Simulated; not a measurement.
# Ga: stress in a strained cell

Aim: deform Ga (zz strain of +1 %) and compute stress, forces and field gradients with LAPW, PAW and all-electron datasets made for the crystal.

Computed with an electronic-structure code (DFT LDA, scalar-relativistic, unless a step's input says otherwise).

## 1. Starting point

Symmetry: Cmcm, No. 63, orthorhombic system. The conventional cell has a = 2.900 Å, b = 8.130 Å, c = 3.170 Å, α = 90.00°, β = 90.00°, γ = 90.00°. Around Ga (site symmetry m2m) lie 8 Ga at 2.68 to 2.90 Å.

Structure file:

```xyz
2
Lattice="1.4500 -4.0650 0.0000 1.4500 4.0650 0.0000 0.0000 0.0000 3.1700" Properties=species:S:1:pos:R:3 pbc="T T T"
Ga    1.4500   -2.9837    0.7925
Ga    1.4500    2.9837    2.3775
```

Atoms are numbered in the order of the input: Ga1, Ga2.

## 2. After the deformation

Space group Cmcm before, Cmcm after.

## 3. All-electron LAPW

input.yaml reads:

```yaml
crystal:
  lattice:
    - [1.45, -4.065, 0.0]
    - [1.45, 4.065, 0.0]
    - [0.0, 0.0, 3.2017]
  atoms:
    - { symbol: Ga, position: [0.867, 0.133, 0.25] }
    - { symbol: Ga, position: [0.133, 0.867, 0.75] }
kpoints:
  mp_grid: { grid: [12, 12, 10] }
  band_path:
    path:
      - [0.0, 0.0, 0.0]
      - [-0.5, 0.5, 0.0]
      - [-0.2818093587, 0.7181906413, 0.0]
      - [0.2818093587, 0.2818093587, 0.0]
      - [0.0, 0.0, 0.0]
      - [0.0, 0.0, 0.5]
      - [0.2818093587, 0.2818093587, 0.5]
      - [-0.2818093587, 0.7181906413, 0.5]
      - [-0.5, 0.5, 0.5]
    npoints: 5
scf:
  occupations: { method: fermi_dirac, width: 0.08 }
hamiltonian:
  xc: lda
  pseudopotentials: { kind: all_electron, lapw: { basis_error: 0.001 } }
output:
  forces: true
  stress: true
  eigenvalues: true
```

Command:

```bash
> dft run input.yaml --threads 1 --pin off --max-ram 3072MiB --backend cpu --events-out ev --progress --plain --runs-dir out
```

What it wrote, cut to the lines that bear on the results:

```text
LAPW: plane waves up to 8.193 Å⁻¹, error target 1.0e-3 eV per atom; small_component_spin mean_spin; Ga in spheres of 1.345 Å, 21 of its electrons in bands, Dirac shells []
[...]
Pseudopotentials: kind: all_electron
Pseudopotential: Ga, LAPW, valence charge 21, Koelling and Harmon's equation, gaussian nucleus
Functional definition: SPW92
[...]
Crystal: 2 atoms, lattice volume = 37.743 Å³
Basis set: ecut = 255.7357159036033 eV, 349 PW (Γ), FFT grids on a1+a2, a2, a3, exchange–correlation at level 2
Bands: 26, of which v1, the nominal top of the filled ones, is band 21 counted from 1 (20 counted from 0)
Symmetry: 8 space group operations
Space group: Cmcm (ITA 63), of the structure as read, at distance tolerance 3.4e-5 Å
k-points: 258 of 1440
[...]
SCF iter   1: F=—  HF=-105647.808871 eV  |F-HF|=—  |Δ(HF+E_count)|=         —  Δρ=1.19e-2  dr2=3.56e-2  ethr=8.44e-5  ⟨swp⟩=3.0  Hψ=45193  notcnv=0
[...]
SCF iter   8: F=-105647.727052 eV  HF=-105647.727052 eV  |F-HF|=4.19e-9  |Δ(HF+E_count)|=   7.73e-8  Δρ=6.67e-6  dr2=1.73e-8  ethr=7.89e-10  ⟨swp⟩=2.0  Hψ=18921  notcnv=0
[...]
NSCF: frozen V_eff on 41 k-points
SCF converged after 8 iterations
Free energy (F): -105647.727052 eV
[...]
E sigma→0 (E₀):  -105647.717959 eV
Entropy (-TS):   -0.018186 eV (-9.093 meV/atom)
Fermi energy:    11.428684 eV
[...]
--- Forces (eV/Å), atoms counted from 1 ---
  atom   1  Ga    -0.00000000     0.16926458    -0.00000000
  atom   2  Ga     0.00000000    -0.16926458     0.00000000
[...]
--- Stress (GPa, compression-positive) ---
       -6.152642       0.000000       0.000000
        0.000000      -3.517814      -0.000000
        0.000000      -0.000000      -3.120237
  P = ⅓ Tr σ = -4.2636 GPa (-42.636 kbar)
--- Band table (eV; the first three rows and the last of 258) ---
  k-point 0: bands = ["-131.4898", "-131.4889", "-82.7216", "-82.7172", "-82.7109", "-82.7102", "-82.7027", "-82.6947", "-3.7817", "-3.7669", "-3.6959", "-3.6816", "-3.4909", "-3.4772", "-3.4462", "-3.4329", "-3.4276", "-3.2755", "0.2570", "9.2616", "9.7756", "14.0910", "17.8893", [...]
[...]
```

Run time: 59 s. Hardware: 1 thread of Arm Neoverse V1, shared host; peak memory 0.63 GiB.

This run gives: pressure -4.26 GPa; no gap; largest force 0.169 eV/Å.

## 4. Frozen-core PAW

input.yaml reads:

```yaml
crystal:
  lattice:
    - [1.45, -4.065, 0.0]
    - [1.45, 4.065, 0.0]
    - [0.0, 0.0, 3.2017]
  atoms:
    - { symbol: Ga, position: [0.867, 0.133, 0.25] }
    - { symbol: Ga, position: [0.133, 0.867, 0.75] }
kpoints:
  mp_grid: { grid: [12, 12, 10] }
scf:
  occupations: { method: fermi_dirac, width: 0.08 }
hamiltonian:
  xc: lda
  pseudopotentials: { kind: paw }
output:
  forces: true
  stress: true
  eigenvalues: true
  efg: { contact_densities: true }
```

Command:

```bash
> dft run input.yaml --threads 1 --pin off --max-ram 3072MiB --backend cpu --events-out ev --progress --plain --runs-dir out
```

What it wrote, cut to the lines that bear on the results:

```text
[...]
Pseudopotentials: kind: paw
Pseudopotential: Ga, paw, valence charge 13, recommended cutoff 420 eV (normal)
Functional definition: SPW92
[...]
Crystal: 2 atoms, lattice volume = 37.743 Å³
Basis set: ecut = 420 eV, 735 PW (Γ)
Bands: 17, of which v1, the nominal top of the filled ones, is band 13 counted from 1 (12 counted from 0)
Symmetry: 8 space group operations
Space group: Cmcm (ITA 63), of the structure as read, at distance tolerance 3.4e-5 Å
k-points: 258 of 1440
[...]
SCF iter   1: F=—  HF=-7413.847398 eV  |F-HF|=—  |Δ(HF+E_count)|=         —  Δρ=5.78e-3  dr2=4.81e-3  ethr=1.77e-3  ⟨swp⟩=5.2  Hψ=20434  notcnv=0
[...]
SCF iter   8: F=-7413.845140 eV  HF=-7413.845140 eV  |F-HF|=6.10e-9  |Δ(HF+E_count)|=   1.97e-7  Δρ=3.66e-6  dr2=2.48e-9  ethr=3.85e-10  ⟨swp⟩=5.0  Hψ=18211  notcnv=0
[...]
  atom   1  Ga     0.00000000     0.17005850     0.00000000
  atom   2  Ga    -0.00000000    -0.17005850    -0.00000000
[...]
--- Stress (GPa, compression-positive) ---
       -6.191686       0.000000       0.000000
        0.000000      -3.566252      -0.000000
        0.000000      -0.000000      -3.164296
  P = ⅓ Tr σ = -4.3074 GPa (-43.074 kbar)
--- PAW observables at the nuclei: V_zz in 10²¹ V/m², potentials from the cell's mean, atoms counted from 1 ---
  atom   1  Ga V_zz =    -2.776117   η = 0.2978   by run symmetry: allowed
            electrostatic potential = -4132.886896 V   contact ρ = 186493.246251 e/Å³
  atom   2  Ga V_zz =    -2.776117   η = 0.2978   by run symmetry: allowed
            electrostatic potential = -4132.886896 V   contact ρ = 186493.246251 e/Å³
--- Band table (eV; the first three rows and the last of 258) ---
  k-point 0: bands = ["-5.8597", "-5.8449", "-5.7739", "-5.7592", "-5.5690", "-5.5559", "-5.5243", "-5.5118", "-5.5062", "-5.3544", "-1.8020", "7.1983", "7.7167", "12.0286", "15.8243", "17.1905", "18.1112"]
[...]
```

Wall time 14 s (1 thread of Arm Neoverse V1, shared host); peak memory 0.42 GiB.

Read from it: pressure -4.31 GPa; no gap; largest force 0.170 eV/Å; Vzz Ga1 -2.78 (η = 0.30) (10²¹ V/m²).

## 5. All-electron PAW on datasets made for the crystal

Changes to input.yaml since step 4:

```diff
@@ -14,3 +14,3 @@
   xc: lda
-  pseudopotentials: { kind: paw }
+  pseudopotentials: { kind: all_electron, datasets: crystal }
 output:
```

Command:

```bash
> dft run input.yaml --threads 1 --pin off --max-ram 3072MiB --backend cpu --events-out ev --progress --plain --runs-dir out
```

What it wrote:

```text
hamiltonian.pseudopotentials.datasets: crystal makes datasets for this crystal and solves the spheres of its atoms anew in each pass: cutoff 240.0 eV, the density's 960.0 eV; for an error of 0.50 meV an atom under PBE, 1.0 meV for the cell; an energy difference from a run of another recipe may be off by several times the error for the cell, under r2SCAN by more, where some 0.1 meV an atom stays at smaller errors; Ga in spheres of 1.344 Å, 13 of its electrons in bands
Engine: dft
Pseudopotentials: kind: all_electron
Pseudopotential: Ga, paw, valence charge 13, recommended cutoff 240 eV (normal), Koelling and Harmon's equation, gaussian nucleus
Functional definition: SPW92
  exchange = slater_x
  correlation = pw_c
Crystal: 2 atoms, lattice volume = 37.743 Å³
Basis set: ecut = 240 eV, 317 PW (Γ)
Bands: 17, of which v1, the nominal top of the filled ones, is band 13 counted from 1 (12 counted from 0)
Symmetry: 8 space group operations
Space group: Cmcm (ITA 63), of the structure as read, at distance tolerance 3.4e-5 Å
k-points: 258 of 1440
Non-local potential: Ga, projectors of the file, l = 0: 1, l = 1: 1, l = 2: 2
PAW form: soft (Blöchl's): semilocal exchange-correlation on the pseudo side does not see the compensation charge
PAW one-centre angular grid: Ga, 590 points (default); XC on its mesh's 1909 points in the sphere
Initial density: superposition of atomic densities (neutral atoms: chi_scale 0, normalization atom)
Initial wavefunctions: pseudopotential atomic-orbital guess
Functional: x = slater, c = lda
iter 1 solved again at ethr=4.99e-4 eV; its pass at ethr=1.00e-1 eV (dr2=1.30e-1 eV) is discarded
SCF iter   1: F=—  HF=-105647.773237 eV  |F-HF|=—  |Δ(HF+E_count)|=         —  Δρ=1.80e-2  dr2=1.19e-1  ethr=4.99e-4  ⟨swp⟩=3.9  Hψ=22863  notcnv=0
preconditioner: auto → Kerker (q_TF=auto, 2.564 Å⁻¹)  [metal: Δε(μ)=0.006 eV  Ē_g=16.607 eV  σ=0.080 eV  W_gap=0.02  n_scr=12 (ndim 8)  ℏωp=30.8 eV  f_vac=0.000  D(μ)=0.86/eV (n_scr^D=4)]
SCF iter   2: F=—  HF=-105647.740554 eV  |F-HF|=—  |Δ(HF+E_count)|=   3.27e-2  Δρ=1.16e-2  dr2=5.02e-2  ethr=4.60e-4  ⟨swp⟩=2.0  Hψ=7841  notcnv=0  defer=2
iter 3 solved again at ethr=1.92e-5 eV; its pass at ethr=1.93e-4 eV (dr2=4.98e-3 eV) is discarded
SCF iter   3: F=—  HF=-105647.729635 eV  |F-HF|=—  |Δ(HF+E_count)|=   1.09e-2  Δρ=3.58e-3  dr2=5.02e-3  ethr=1.92e-5  ⟨swp⟩=2.0  Hψ=17788  notcnv=0
SCF iter   4: F=—  HF=-105647.728146 eV  |F-HF|=—  |Δ(HF+E_count)|=   1.49e-3  Δρ=1.48e-3  dr2=8.57e-4  ethr=1.92e-5  ⟨swp⟩=3.0  Hψ=10168  notcnv=0
SCF iter   5: F=—  HF=-105647.727773 eV  |F-HF|=—  |Δ(HF+E_count)|=   3.73e-4  Δρ=1.04e-3  dr2=4.46e-4  ethr=3.30e-6  ⟨swp⟩=2.0  Hψ=9480  notcnv=0  defer=1
SCF iter   6: F=—  HF=-105647.727544 eV  |F-HF|=—  |Δ(HF+E_count)|=   2.29e-4  Δρ=2.31e-4  dr2=2.36e-5  ethr=1.72e-6  ⟨swp⟩=3.0  Hψ=9592  notcnv=0
SCF iter   7: F=—  HF=-105647.727532 eV  |F-HF|=—  |Δ(HF+E_count)|=   1.19e-5  Δρ=6.89e-5  dr2=2.35e-6  ethr=9.09e-8  ⟨swp⟩=3.0  Hψ=8665  notcnv=0
SCF iter   8: F=—  HF=-105647.727530 eV  |F-HF|=—  |Δ(HF+E_count)|=   1.80e-6  Δρ=1.27e-5  dr2=8.08e-8  ethr=9.04e-9  ⟨swp⟩=3.0  Hψ=11256  notcnv=0
SCF iter   9: F=-105647.727530 eV  HF=-105647.727530 eV  |F-HF|=3.78e-10  |Δ(HF+E_count)|=   2.28e-8  Δρ=1.95e-6  dr2=1.93e-9  ethr=3.11e-10  ⟨swp⟩=3.0  Hψ=8465  notcnv=0
37 of the run's printed levels, from 15.48 eV on, may lie off, as they stand: their residual norms reach 0.015 eV (residual_norms_ev in the JSON report holds each one's)
SCF 1 converged in 9 iterations: F = -105647.727533 eV  dr2 = 1.93e-9
  Residual-converged pass: ⟨swp⟩=3.0  Hψ=10431  notcnv=0  max |occ|·‖R‖ = 4.6e-6 eV (tolerance 5.3e-6 eV)  dr2=1.89e-9  dr2_onsite=3.79e-10  max |Δocc| = 5.8e-9
SCF converged after 9 iterations
Free energy (F): -105647.727533 eV
Harris-Foulkes:  -105647.727533 eV  (|F-HF|=3.78e-10)
Internal energy: -105647.709347 eV  (E = F + TS)
E sigma→0 (E₀):  -105647.718440 eV
Entropy (-TS):   -0.018186 eV (-9.093 meV/atom)
Past the cutoff: the bands carry plane waves up to 1.75 times it, of which those up to 1.5 times it add -0.000248 eV an atom, each by itself; the spheres take 0.000674 eV an atom off the energy for waves past 1.75 times it
By the cutoff:   a pressure is off by up to 0.011 GPa (1.2 times the spheres' own share and the shells' term, over an atom's volume, and 0.004 GPa: a bound that held against runs at twice the plane waves)
Past the cutoffs: a stress includes 0.0037 GPa for waves and charges beyond them, in addition to the slope of what the spheres take
In the spheres:  the bands' charges fall short by 3.1e-6 e at most (sound up to 1e-3)
Fermi energy:    11.428721 eV
--- Per-component energies (eV) ---
  The terms above E_closure are by the made datasets' own strengths, without shells solved beside the bands.
--- Forces (eV/Å), atoms counted from 1 ---
  atom   1  Ga     0.00000000     0.16922606     0.00000000
  atom   2  Ga    -0.00000000    -0.16922606    -0.00000000
  max |Σ_I F_I| component: 0.00e0 eV/Å
--- Stress (GPa, compression-positive) ---
       -6.154205       0.000000       0.000000
        0.000000      -3.517499      -0.000000
        0.000000      -0.000000      -3.121105
  P = ⅓ Tr σ = -4.2643 GPa (-42.643 kbar)
--- PAW observables at the nuclei: V_zz in 10²¹ V/m², potentials from the cell's mean, atoms counted from 1 ---
  atom   1  Ga V_zz =    -2.775774   η = 0.2972   by run symmetry: allowed
            electrostatic potential = -4129.466289 V   contact ρ = 186559.863504 e/Å³
  atom   2  Ga V_zz =    -2.775774   η = 0.2972   by run symmetry: allowed
            electrostatic potential = -4129.466289 V   contact ρ = 186559.863504 e/Å³
--- Band table (eV; the first three rows and the last of 258) ---
  k-point 0: bands = ["-3.7812", "-3.7669", "-3.6955", "-3.6818", "-3.4911", "-3.4764", "-3.4464", "-3.4322", "-3.4276", "-3.2755", "0.2571", "9.2615", "9.7757", "14.0911", "17.8893", "19.2544", "20.1751"]
  k-point 1: bands = ["-3.7749", "-3.7629", "-3.6946", "-3.6663", "-3.5088", "-3.5030", "-3.4278", "-3.4227", "-3.4175", "-3.2911", "0.4053", "9.4351", "9.7200", "12.8565", "19.3899", "19.5633", "20.2975"]
  k-point 2: bands = ["-3.7853", "-3.7143", "-3.6954", "-3.6317", "-3.5399", "-3.5389", "-3.4318", "-3.3942", "-3.3939", "-3.3317", "0.8522", "9.0499", "9.9495", "11.6648", "19.1117", "19.1252", "19.7845"]
  k-point 257: bands = ["-3.7194", "-3.7194", "-3.6429", "-3.6429", "-3.5121", "-3.5121", "-3.4402", "-3.4402", "-3.4106", "-3.4106", "5.7480", "5.7480", "7.2607", "7.2607", "20.9121", "20.9121", "22.7402"]
  guard bands above this table: 0 of the run's 17 bands, where the rule asks 2: the bands that hold charge and the lowest empty level above them stay in the table. A level can be missing at the table's top as with no guard band: raise scf.n_extra_bands
```

Run time: 51 s. Hardware: 1 thread of Arm Neoverse V1, shared host; peak memory 0.57 GiB.

Read from it: pressure -4.26 GPa; largest force 0.169 eV/Å; Vzz Ga1 -2.78 (η = 0.30) (10²¹ V/m²).

## 6. Stress and forces compared

Stress (GPa, compression positive):

```csv
method,xx,yy,zz,yz,xz,xy
LAPW,-6.15,-3.52,-3.12,0.00,0.00,0.00
PAW,-6.19,-3.57,-3.16,0.00,0.00,0.00
crystal datasets,-6.15,-3.52,-3.12,0.00,0.00,0.00
```

Forces (eV/Å):

```csv
atom,LAPW x,LAPW y,LAPW z,PAW x,PAW y,PAW z,crystal datasets x,crystal datasets y,crystal datasets z
Ga1,0.000,0.169,0.000,0.000,0.170,0.000,0.000,0.169,0.000
Ga2,0.000,-0.169,0.000,0.000,-0.170,0.000,0.000,-0.169,0.000
```

| method | pressure (GPa) | largest force (eV/Å) | Vzz Ga1 (10²¹ V/m²) | SCF cycles, all passes |
| --- | --- | --- | --- | --- |
| LAPW | -4.26 | 0.169 | – | 8 |
| PAW | -4.31 | 0.170 | -2.78 | 8 |
| crystal datasets | -4.26 | 0.169 | -2.78 | 9 |

## 7. Outcome

| quantity | value |
| --- | --- |
| pressure | LAPW -4.26, PAW -4.31, crystal datasets -4.26 GPa |
| largest shear or deviatoric stress (LAPW) | 1.89 GPa |

What this shows: The largest part of the stress beyond the pressure is 1.89 GPa in size, in the xx component; the atoms are carried along and not relaxed. No run of the undeformed cell stands beside it, so the pressure holds what the given cell had before the change. PAW: stress within 0.05 GPa of LAPW, forces within 1 meV/Å. Crystal datasets: stress within 0.01 GPa of LAPW, forces within 1 meV/Å.
